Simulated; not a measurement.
# GeNHO (singlet): one geometry, many settings

Aim: run GeNHO (singlet) at one geometry under a spread of methods and options, and see what each costs and gives.

Method: the settings change from run to run; program: unnamed code, Gaussian basis.

13 further runs of the same task are left out: 6 that didn't finish, 7 set aside as unsound or not needed.

### 1 What is computed

The geometry is a PBE0/def2-TZVP stationary point (not a proven minimum). No spin-orbit coupling is included. The filled d shell of Ge may be among the frozen orbitals whatever the setting's name suggests; the logs give the count.

4 atoms, charge 0, spin multiplicity 1.

Atoms are counted from 1 here; the program's logs count them from 0.

Bond lengths: N1–Ge2 1.636 Å, Ge2–O3 1.748 Å, O3–H4 0.964 Å. Angles: N1–Ge2–O3 175.4°, Ge2–O3–H4 113.0°.

### 2 CCSD(T) on UHF/cc-pVDZ

in.yaml reads:

```yaml
crystal:
  periodic: [false, false, false]
  atoms:
    - {symbol: N, position_ang: [-0.000007, -0.160100, 2.209162]}
    - {symbol: Ge, position_ang: [0.000015, -0.147689, 0.572922]}
    - {symbol: O, position_ang: [-0.000001, -0.274884, -1.170536]}
    - {symbol: H, position_ang: [-0.000007, 0.582674, -1.611548]}
basis:
  gaussian: {orbitals: cc-pVDZ, point_charges: [{charge: 0.50, position_ang: [3.975, -0.689, 0.423]}]}
magnetization: {spin_polarized: true, initial_magnetization: 0}
correlation: {method: ccsd_t, electrons: valence, diis_vectors: 12}
```

Run with:

```
$ dft run in.yaml --threads 1 --pin off --events-out ev --progress --plain --max-ram 2393MiB
```

Standard output:

```text
Functional definition: HF
  name "HF"
  cite "Fock, Z. Phys. 61, 126 (1930) doi:10.1007/BF01340294"
  parent pbe
  exchange = exact_x
  correlation = 0
636 factors; integrals over basis functions are off by at most 1.2e-3 eV
mean field evaluation 1: about -59997.7404 eV, gradient 3.3e1 eV
mean field evaluation 2: about -59997.7699 eV, gradient 3.3e1 eV
mean field evaluation 4: about -60002.9410 eV, gradient 7.5e0 eV
mean field evaluation 8: about -60003.2077 eV, gradient 4.0e-1 eV
mean field evaluation 16: about -60003.2149 eV, gradient 2.8e-6 eV
mean field evaluation 32: about -60003.8231 eV, gradient 8.0e-6 eV
mean field evaluation 64: about -60003.1398 eV, gradient 1.5e0 eV
mean field evaluation 96: about -60002.6066 eV, gradient 7.6e0 eV
mean field evaluation 128: about -60003.2055 eV, gradient 1.3e0 eV
mean field evaluation 160: about -60003.8217 eV, gradient 1.8e-1 eV
mean field evaluation 192: about -60003.7595 eV, gradient 1.4e0 eV
mean field evaluation 224: about -60003.4233 eV, gradient 4.4e-1 eV
mean field evaluation 256: about -60003.3499 eV, gradient 6.8e-4 eV
mean field evaluation 288: about -60003.4217 eV, gradient 7.2e-1 eV
mean field evaluation 320: about -60002.2780 eV, gradient 2.1e-1 eV
mean field evaluation 352: about -60002.2928 eV, gradient 1.3e-1 eV
mean field evaluation 384: about -59998.9620 eV, gradient 6.8e0 eV
mean field evaluation 416: about -60002.2104 eV, gradient 2.7e-4 eV
mean field evaluation 448: about -60002.1180 eV, gradient 2.7e0 eV
mean field evaluation 480: about -59999.3585 eV, gradient 2.3e0 eV
mean field evaluation 512: about -60002.1288 eV, gradient 8.3e-1 eV
mean field evaluation 544: about -59992.8815 eV, gradient 2.5e1 eV
mean field -60003.82307502 eV, -2205.0998259550 hartree, gradient 2.5e-6 eV, S^2 1.081603; 17 other end points of the search recorded, 0 dependent functions left out
determinant -60003.82307502 eV, -2205.0998259550 hartree, with singles and doubles -60016.67184574 eV, -2205.5720095697 hartree
determinant -60002.34111897 eV, -2205.0453650744 hartree, with singles and doubles -60014.15011150 eV, -2205.4793375458 hartree
determinant -60002.21040878 eV, -2205.0405615638 hartree, with singles and doubles -60013.97894543 eV, -2205.4730473084 hartree
determinant -60003.34990648 eV, -2205.0824373319 hartree, with singles and doubles -60016.75429887 eV, -2205.5750396663 hartree
determinant -60003.21488427 eV, -2205.0774753571 hartree, with singles and doubles -60016.79368138 eV, -2205.5764869470 hartree
11 core orbitals not correlated: weight in the atoms' cores, before any rotation towards them, 1.000 or more for the frozen orbitals, at most 0.000 for the correlated occupied ones
reference -60003.82307502 eV, -2205.0998259550 hartree; 13, 13 occupied and 36, 36 virtual orbitals, 636 factors
second order -11.38267522 eV of doubles, -0.00000000 eV of singles
cycle   1  -12.86061937 eV  change   -1.2e-2 eV  update   9.2e-3
cycle   2  -12.86825973 eV  change   -7.6e-3 eV  update   6.4e-3
cycle   3  -12.88057156 eV  change   -1.2e-2 eV  update   4.9e-3
cycle   4  -12.88777099 eV  change   -7.2e-3 eV  update   2.6e-3
cycle   5  -12.90247639 eV  change   -1.5e-2 eV  update   1.6e-3
cycle   6  -12.90569384 eV  change   -3.2e-3 eV  update   6.4e-4
cycle   7  -12.90676569 eV  change   -1.1e-3 eV  update   2.5e-4
cycle   8  -12.90659364 eV  change    1.7e-4 eV  update   1.1e-4
cycle   9  -12.90645177 eV  change    1.4e-4 eV  update   5.2e-5
cycle  10  -12.90646894 eV  change   -1.7e-5 eV  update   2.9e-5
cycle  11  -12.90645723 eV  change    1.2e-5 eV  update   1.5e-5
cycle  12  -12.90641240 eV  change    4.5e-5 eV  update   8.5e-6
cycle  13  -12.90639152 eV  change    2.1e-5 eV  update   4.4e-6
perturbative correction -0.61594984 eV, -0.0226357391 hartree
WARN: the results are in doubt because among natural orbitals full CI differs from the method by -0.116 eV
Total energy: -60017.34541638 eV, -2205.5967628342 hartree
In doubt: among natural orbitals full CI differs from the method by -0.116 eV
```

Run time: 38 s. Hardware: 1 thread of Arm Neoverse V1, shared host.

From the report: ⟨S²⟩ of the determinant 1.082 (pure singlet: 0.00); correlation -13.5223 eV; T1 0.076; largest double amplitude 0.08. The determinant is far from a pure spin state, so its energy mixes those of several spin states (harmless only where they are near-degenerate, as at dissociation). The program marks this result as in doubt; its last lines say why.

### 3 CISD/cc-pVDZ

in.yaml reads:

```yaml
crystal:
  periodic: [false, false, false]
  atoms:
    - {symbol: N, position_ang: [-0.000007, -0.160100, 2.209162]}
    - {symbol: Ge, position_ang: [0.000015, -0.147689, 0.572922]}
    - {symbol: O, position_ang: [-0.000001, -0.274884, -1.170536]}
    - {symbol: H, position_ang: [-0.000007, 0.582674, -1.611548]}
basis:
  gaussian: {orbitals: cc-pVDZ}
correlation: {active_space: {ras: {orbitals: [8, 0, 36], electrons: 16, max_holes: 2, max_particles: 2}, fixed_orbitals: true}}
accuracy: high
```

The command is unchanged.

Standard output:

```text
Functional definition: HF
  name "HF"
  cite "Fock, Z. Phys. 61, 126 (1930) doi:10.1007/BF01340294"
  parent pbe
  exchange = exact_x
  correlation = 0
1225 factors; integrals over basis functions are off by at most 4.6e-9 eV
mean field evaluation 1: about -59997.5894 eV, gradient 4.8e1 eV
mean field evaluation 2: about -59997.6377 eV, gradient 4.8e1 eV
mean field evaluation 4: about -60002.9888 eV, gradient 1.1e1 eV
mean field evaluation 8: about -60003.2532 eV, gradient 5.4e-1 eV
mean field evaluation 16: about -60003.2599 eV, gradient 2.2e-6 eV
mean field -60003.25993332 eV, -2205.0791308790 hartree, gradient 2.5e-8 eV, S^2 0.000000; 2 other end points of the search recorded, 0 dependent functions left out
reference -60003.25993332 eV, -2205.0791308790 hartree; 24, 24 occupied and 36, 36 virtual orbitals, 1225 factors
state -60014.60065469 eV, -2205.4958947026 hartree
Total energy: -60014.60065469 eV, -2205.4958947026 hartree
```

Run time: 4.2 s. Hardware: 1 thread of Arm Neoverse V1, shared host.

From the report: 118,801 determinants.

### 4 BCCD on UHF/cc-pVDZ

Changes to in.yaml since step 3:

```diff
@@ -9,3 +9,4 @@
   gaussian: {orbitals: cc-pVDZ}
-correlation: {active_space: {ras: {orbitals: [8, 0, 36], electrons: 16, max_holes: 2, max_particles: 2}, fixed_orbitals: true}}
-accuracy: high
+magnetization: {spin_polarized: true, initial_magnetization: 0}
+correlation: {method: bccd, electrons: outside_noble_gas}
+scf: {lower_state_search: full}
```

Same command.

Standard output:

```text
Functional definition: HF
  name "HF"
  cite "Fock, Z. Phys. 61, 126 (1930) doi:10.1007/BF01340294"
  parent pbe
  exchange = exact_x
  correlation = 0
636 factors; integrals over basis functions are off by at most 1.2e-3 eV
mean field evaluation 1: about -59997.5971 eV, gradient 3.4e1 eV
mean field evaluation 2: about -59997.6262 eV, gradient 3.4e1 eV
mean field evaluation 4: about -60002.9867 eV, gradient 7.5e0 eV
mean field evaluation 8: about -60003.2528 eV, gradient 3.9e-1 eV
mean field evaluation 16: about -60003.2596 eV, gradient 2.3e-6 eV
mean field evaluation 32: about -60003.8134 eV, gradient 3.5e-5 eV
mean field evaluation 64: about -60003.8134 eV, gradient 4.0e-5 eV
mean field evaluation 96: about -60003.7666 eV, gradient 8.8e-1 eV
mean field evaluation 128: about -60003.7263 eV, gradient 5.0e-1 eV
mean field evaluation 160: about -60001.4518 eV, gradient 7.5e0 eV
mean field evaluation 192: about -60003.6154 eV, gradient 1.1e0 eV
mean field evaluation 224: about -60002.4126 eV, gradient 5.3e-1 eV
mean field evaluation 256: about -60002.1809 eV, gradient 5.0e-2 eV
mean field evaluation 288: about -59998.7736 eV, gradient 7.2e0 eV
mean field evaluation 320: about -60002.5175 eV, gradient 4.5e0 eV
mean field evaluation 352: about -59998.5339 eV, gradient 4.3e-3 eV
mean field evaluation 384: about -59994.7178 eV, gradient 2.6e1 eV
mean field evaluation 416: about -60002.1408 eV, gradient 4.7e-1 eV
mean field evaluation 448: about -60000.6924 eV, gradient 4.7e-1 eV
mean field evaluation 480: about -60000.3443 eV, gradient 4.3e-1 eV
mean field evaluation 512: about -59996.9128 eV, gradient 2.4e1 eV
mean field evaluation 544: about -59998.5339 eV, gradient 1.9e-3 eV
mean field evaluation 576: about -59998.3882 eV, gradient 4.3e-2 eV
mean field evaluation 608: about -59997.7121 eV, gradient 3.6e0 eV
mean field evaluation 640: about -59996.6698 eV, gradient 2.9e1 eV
mean field evaluation 672: about -59993.4151 eV, gradient 2.6e1 eV
mean field evaluation 704: about -60002.4370 eV, gradient 1.0e-1 eV
mean field evaluation 736: about -60002.1807 eV, gradient 6.5e-2 eV
mean field evaluation 768: about -59998.3192 eV, gradient 4.1e0 eV
mean field evaluation 800: about -59998.3882 eV, gradient 8.2e-3 eV
mean field -60003.81338626 eV, -2205.0994698994 hartree, gradient 1.5e-6 eV, S^2 1.048247; 15 other end points of the search recorded, 0 dependent functions left out
determinant -60003.81338626 eV, -2205.0994698994 hartree, with singles and doubles -60016.18186338 eV, -2205.5540030500 hartree
determinant -60002.43797907 eV, -2205.0489246177 hartree, with singles and doubles -60013.76861746 eV, -2205.4653178983 hartree
determinant -60002.18099344 eV, -2205.0394805698 hartree, with singles and doubles -60013.47637122 eV, -2205.4545780472 hartree
determinant -60000.72346203 eV, -2204.9859172786 hartree, with singles and doubles -60011.98519613 eV, -2205.3997783733 hartree
determinant -60000.37091398 eV, -2204.9729613766 hartree, with singles and doubles -60011.55299229 eV, -2205.3838951749 hartree
16 core orbitals not correlated: weight in the atoms' cores, before any rotation towards them, 0.981 or more for the frozen orbitals, at most 0.011 for the correlated occupied ones
reference -60003.81338626 eV, -2205.0994698994 hartree; 8, 8 occupied and 36, 36 virtual orbitals, 636 factors
second order -10.92390401 eV of doubles, -0.00000000 eV of singles
cycle   1  -12.12208063 eV  change    2.5e-1 eV  update   1.0e-1
cycle   2  -12.41196731 eV  change   -2.9e-1 eV  update   4.6e-2
cycle   3  -12.41145732 eV  change    5.1e-4 eV  update   2.8e-2
cycle   4  -12.38665499 eV  change    2.5e-2 eV  update   2.4e-2
cycle   5  -12.40499544 eV  change   -1.8e-2 eV  update   1.6e-2
cycle   6  -12.39534432 eV  change    9.7e-3 eV  update   9.4e-3
cycle   7  -12.37803634 eV  change    1.7e-2 eV  update   4.1e-3
cycle   8  -12.37719742 eV  change    8.4e-4 eV  update   1.7e-3
cycle   9  -12.38004727 eV  change   -2.8e-3 eV  update   9.4e-4
cycle  10  -12.38027650 eV  change   -2.3e-4 eV  update   6.4e-4
cycle  11  -12.38051850 eV  change   -2.4e-4 eV  update   4.6e-4
cycle  12  -12.38012113 eV  change    4.0e-4 eV  update   2.9e-4
cycle  13  -12.37988310 eV  change    2.4e-4 eV  update   1.3e-4
cycle  14  -12.37998918 eV  change   -1.1e-4 eV  update   6.6e-5
cycle  15  -12.37985900 eV  change    1.3e-4 eV  update   3.3e-5
cycle  16  -12.37988750 eV  change   -2.8e-5 eV  update   2.1e-5
cycle  17  -12.37987409 eV  change    1.3e-5 eV  update   1.4e-5
cycle  18  -12.37988373 eV  change   -9.6e-6 eV  update   7.1e-6
WARN: the results are in doubt because among natural orbitals full CI differs from the method by -0.205 eV
Total energy: -60016.19326998 eV, -2205.5544222350 hartree
In doubt: among natural orbitals full CI differs from the method by -0.205 eV
```

It took 22 s on 1 thread of Arm Neoverse V1, shared host.

From the report: ⟨S²⟩ of the determinant 1.048 (pure singlet: 0.00); correlation -12.3799 eV; largest double amplitude 0.11. The determinant is far from a pure spin state, so its energy mixes those of several spin states (harmless only where they are near-degenerate, as at dissociation). Mind the lines of doubt at the end of the log.

### 5 BCCD on UHF/cc-pVDZ

Changes to in.yaml since step 4:

```diff
@@ -11,2 +11,2 @@
 correlation: {method: bccd, electrons: outside_noble_gas}
-scf: {lower_state_search: full}
+output: {forces: true}
```

The command is unchanged.

Standard output:

```text
Functional definition: HF
  name "HF"
  cite "Fock, Z. Phys. 61, 126 (1930) doi:10.1007/BF01340294"
  parent pbe
  exchange = exact_x
  correlation = 0
636 factors; integrals over basis functions are off by at most 1.2e-3 eV
mean field evaluation 1: about -59997.5971 eV, gradient 3.4e1 eV
mean field evaluation 2: about -59997.6262 eV, gradient 3.4e1 eV
mean field evaluation 4: about -60002.9867 eV, gradient 7.5e0 eV
mean field evaluation 8: about -60003.2528 eV, gradient 3.9e-1 eV
mean field evaluation 16: about -60003.2596 eV, gradient 2.3e-6 eV
mean field evaluation 32: about -60003.8134 eV, gradient 3.5e-5 eV
mean field evaluation 64: about -60003.8134 eV, gradient 4.0e-5 eV
mean field evaluation 96: about -60003.7666 eV, gradient 8.8e-1 eV
mean field evaluation 128: about -59987.5194 eV, gradient 1.9e1 eV
mean field evaluation 160: about -59999.2041 eV, gradient 1.5e0 eV
mean field evaluation 192: about -60002.4369 eV, gradient 1.1e-1 eV
mean field evaluation 224: about -60002.1810 eV, gradient 1.7e-3 eV
mean field evaluation 256: about -60000.8908 eV, gradient 1.3e0 eV
mean field evaluation 288: about -59998.2813 eV, gradient 4.5e0 eV
mean field evaluation 320: about -59998.4004 eV, gradient 1.3e1 eV
mean field evaluation 352: about -60002.1623 eV, gradient 1.0e0 eV
mean field evaluation 384: about -60002.1803 eV, gradient 9.3e-2 eV
mean field evaluation 416: about -60000.7222 eV, gradient 1.4e-1 eV
mean field evaluation 448: about -60000.3708 eV, gradient 7.4e-2 eV
mean field evaluation 480: about -59999.1334 eV, gradient 3.9e-1 eV
mean field evaluation 512: about -59998.5425 eV, gradient 3.9e0 eV
mean field evaluation 544: about -59998.3882 eV, gradient 1.1e-2 eV
mean field evaluation 576: about -59998.0013 eV, gradient 7.3e-1 eV
mean field evaluation 608: about -59999.1135 eV, gradient 1.3e1 eV
mean field evaluation 640: about -59993.0037 eV, gradient 2.5e1 eV
mean field evaluation 672: about -60002.4381 eV, gradient 4.1e-2 eV
mean field evaluation 704: about -60002.1810 eV, gradient 2.4e-2 eV
mean field evaluation 736: about -59998.5802 eV, gradient 6.8e-1 eV
mean field evaluation 768: about -60000.5991 eV, gradient 9.0e-1 eV
mean field -60003.81338626 eV, -2205.0994698994 hartree, gradient 1.5e-6 eV, S^2 1.048247; 13 other end points of the search recorded, 0 dependent functions left out
determinant -60003.81338626 eV, -2205.0994698994 hartree, with singles and doubles -60016.18186338 eV, -2205.5540030500 hartree
determinant -60002.43797907 eV, -2205.0489246177 hartree, with singles and doubles -60013.76861746 eV, -2205.4653178983 hartree
determinant -60002.18099344 eV, -2205.0394805698 hartree, with singles and doubles -60013.47637122 eV, -2205.4545780472 hartree
determinant -60000.72346203 eV, -2204.9859172786 hartree, with singles and doubles -60011.98519613 eV, -2205.3997783733 hartree
determinant -60000.37091398 eV, -2204.9729613766 hartree, with singles and doubles -60011.55299229 eV, -2205.3838951749 hartree
16 core orbitals not correlated: weight in the atoms' cores, before any rotation towards them, 0.981 or more for the frozen orbitals, at most 0.011 for the correlated occupied ones
reference -60003.81338626 eV, -2205.0994698994 hartree; 8, 8 occupied and 36, 36 virtual orbitals, 636 factors
second order -10.92390401 eV of doubles, -0.00000000 eV of singles
cycle   1  -12.12208063 eV  change    2.5e-1 eV  update   1.0e-1
cycle   2  -12.41196731 eV  change   -2.9e-1 eV  update   4.6e-2
cycle   3  -12.41145732 eV  change    5.1e-4 eV  update   2.8e-2
cycle   4  -12.38665499 eV  change    2.5e-2 eV  update   2.4e-2
cycle   5  -12.40499544 eV  change   -1.8e-2 eV  update   1.6e-2
cycle   6  -12.39534432 eV  change    9.7e-3 eV  update   9.4e-3
cycle   7  -12.37803634 eV  change    1.7e-2 eV  update   4.1e-3
cycle   8  -12.37719742 eV  change    8.4e-4 eV  update   1.7e-3
cycle   9  -12.38004727 eV  change   -2.8e-3 eV  update   9.4e-4
cycle  10  -12.38027650 eV  change   -2.3e-4 eV  update   6.4e-4
cycle  11  -12.38051850 eV  change   -2.4e-4 eV  update   4.6e-4
cycle  12  -12.38012113 eV  change    4.0e-4 eV  update   2.9e-4
cycle  13  -12.37988310 eV  change    2.4e-4 eV  update   1.3e-4
cycle  14  -12.37998918 eV  change   -1.1e-4 eV  update   6.6e-5
cycle  15  -12.37985900 eV  change    1.3e-4 eV  update   3.3e-5
cycle  16  -12.37988750 eV  change   -2.8e-5 eV  update   2.1e-5
cycle  17  -12.37987409 eV  change    1.3e-5 eV  update   1.4e-5
cycle  18  -12.37988373 eV  change   -9.6e-6 eV  update   7.1e-6
cycle  19  -12.37989271 eV  change   -9.0e-6 eV  update   3.3e-6
cycle  20  -12.37989643 eV  change   -3.7e-6 eV  update   1.7e-6
cycle  21  -12.37989576 eV  change    6.7e-7 eV  update   9.3e-7
cycle  22  -12.37989553 eV  change    2.3e-7 eV  update   6.3e-7
cycle  23  -12.37989469 eV  change    8.4e-7 eV  update   4.2e-7
cycle  24  -12.37989443 eV  change    2.6e-7 eV  update   2.8e-7
WARN: the results are in doubt because among natural orbitals full CI differs from the method by -0.205 eV
the calculation of the forces begins
Total energy: -60016.19328068 eV, -2205.5544226282 hartree
Atom 0 at    -0.000007    -0.160100     2.209162 Å, force    -0.000007     0.011457     1.273721 eV/Å
Atom 1 at     0.000015    -0.147689     0.572922 Å, force     0.000006     0.061449    -0.497426 eV/Å
Atom 2 at    -0.000001    -0.274884    -1.170536 Å, force     0.000002    -0.294977    -0.735467 eV/Å
Atom 3 at    -0.000007     0.582674    -1.611548 Å, force    -0.000000     0.222070    -0.040828 eV/Å
Dipole moment:     0.000004     0.299894    -0.790777 e Å
In doubt: among natural orbitals full CI differs from the method by -0.205 eV
```

Run time: 29 s. Hardware: 1 thread of Arm Neoverse V1, shared host; peak memory 0.26 GiB.

From the report: ⟨S²⟩ of the determinant 1.048 (pure singlet: 0.00); correlation -12.3799 eV; largest double amplitude 0.11. The determinant is far from a pure spin state, so its energy mixes those of several spin states (harmless only where they are near-degenerate, as at dissociation). The program marks this result as in doubt; its last lines say why.

### 6 The runs in one table

 † marks a result that the program doubts.

```
                                           level         correlated  functions  energy (eV)   time
CCSD(T) on UHF/cc-pVDZ (beside a point charge) †            valence         60  -60017.3454   38 s
                                    CISD/cc-pVDZ  outside noble gas         60  -60014.6007  4.2 s
                           BCCD on UHF/cc-pVDZ †  outside noble gas         60  -60016.1933   22 s
                           BCCD on UHF/cc-pVDZ †  outside noble gas         60  -60016.1933   29 s
```

### 7 Outcome

| quantity | value |
| --- | --- |
| runs | 4 |
| quickest | CISD/cc-pVDZ, 4.2 s |
| slowest | CCSD(T) on UHF/cc-pVDZ (beside a point charge) †, 38 s |

In words: Total energies in different bases, with other cores or another treatment of relativity can't be set against each other. CCSD(T) on UHF/cc-pVDZ (beside a point charge) † took 9 times as long as CISD/cc-pVDZ; the jobs differ in more than the method.
